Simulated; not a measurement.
Runs of the program on Ti2O. The structure is trigonal, space group P-3m1 (No. 164). Conventional cell: a = 2.919 Å, b = 2.919 Å, c = 4.713 Å, α = 90.00°, β = 90.00°, γ = 120.00°. Ti (site symmetry 3m) is surrounded by 3 O at 2.14 Å. Around O (site symmetry -3m) lie 6 Ti at 2.14 Å.

| task | level | potentials or basis | U | cell | k mesh | cutoff (eV) | smearing | double counting | hubbard projectors | broadening | other keys | mesh quality | gap on the mesh (eV) | pressure (GPa) | largest force (eV/Å) |
| --- | --- | --- | --- | --- | --- | --- | --- | --- | --- | --- | --- | --- | --- | --- | --- |
| single point | LDA | built-in PAW | - | as given | 10 × 10 × 6 | 420 | fermi-dirac 0.025 eV | - | - | - | hamiltonian.xc = lda; kpoints.mp_grid.grid = 10 × 10 × 6 | not flagged | none | -1.8 | 1.43 |
| electron localisation function | SVWN5+U | PseudoDojo stringent (LDA files) | Ti d U = 2.0 eV | atoms moved at random, drawn with an rms of 0.05 Å | 8 × 8 × 5 | 1252 | gaussian 0.01 eV | amf | ortho-atomic (the default) | - | scf.algorithm = direct_min; … | not flagged | none | -1.8 | 1.33 |
| optical spectrum | r2SCAN | built-in PAW earlier set | - | as given | 10 × 10 × 6 | 1050 | tetrahedron | - | - | 0.2 eV | - | not flagged | none | - | - |
| atomic charges | B3LYP+D3(BJ) | JTH PAW | - | volume scaled by 0.8 | 6 × 6 × 3 | 1380 | fermi-dirac 0.05 eV | - | - | - | - | coarse | none | (a) | 0.53 |
| relaxation of cell and atoms | BLYP+D4 | PseudoDojo standard (PBE files) | - | relaxed from: atoms moved at random, drawn with an rms of 0.15 Å | 8 × 8 × 5 | 1143 | methfessel-paxton 0.15 eV | - | - | - | - | not flagged | - | 0.0 | - |

Alike in all rows: no spin polarisation.

Problem. Estimate the missing entries.

Solution. (a) 73.6.


A gap of «none» marks a metal or a gap under the smearing width.

Runs at the PBE level aren't shown here.

Timing: 5 timed runs behind this (inputs of 3 atoms) took 1.6 s to 2.7 min of wall time each (median 92 s), on 2 threads of Intel Xeon Platinum 8375C (Ice Lake). Among them: LDA single point, 1.6 s; BLYP+D4 cell relaxation, 2.7 min. Launch command: `dft run input.yaml --threads 2 --pin off --max-ram 5120MiB --backend cpu --events-out ev --progress --plain --runs-dir out`. The times give a sense of scale, and aren't a controlled comparison. The hosts were shared with other jobs. The program was a development build.
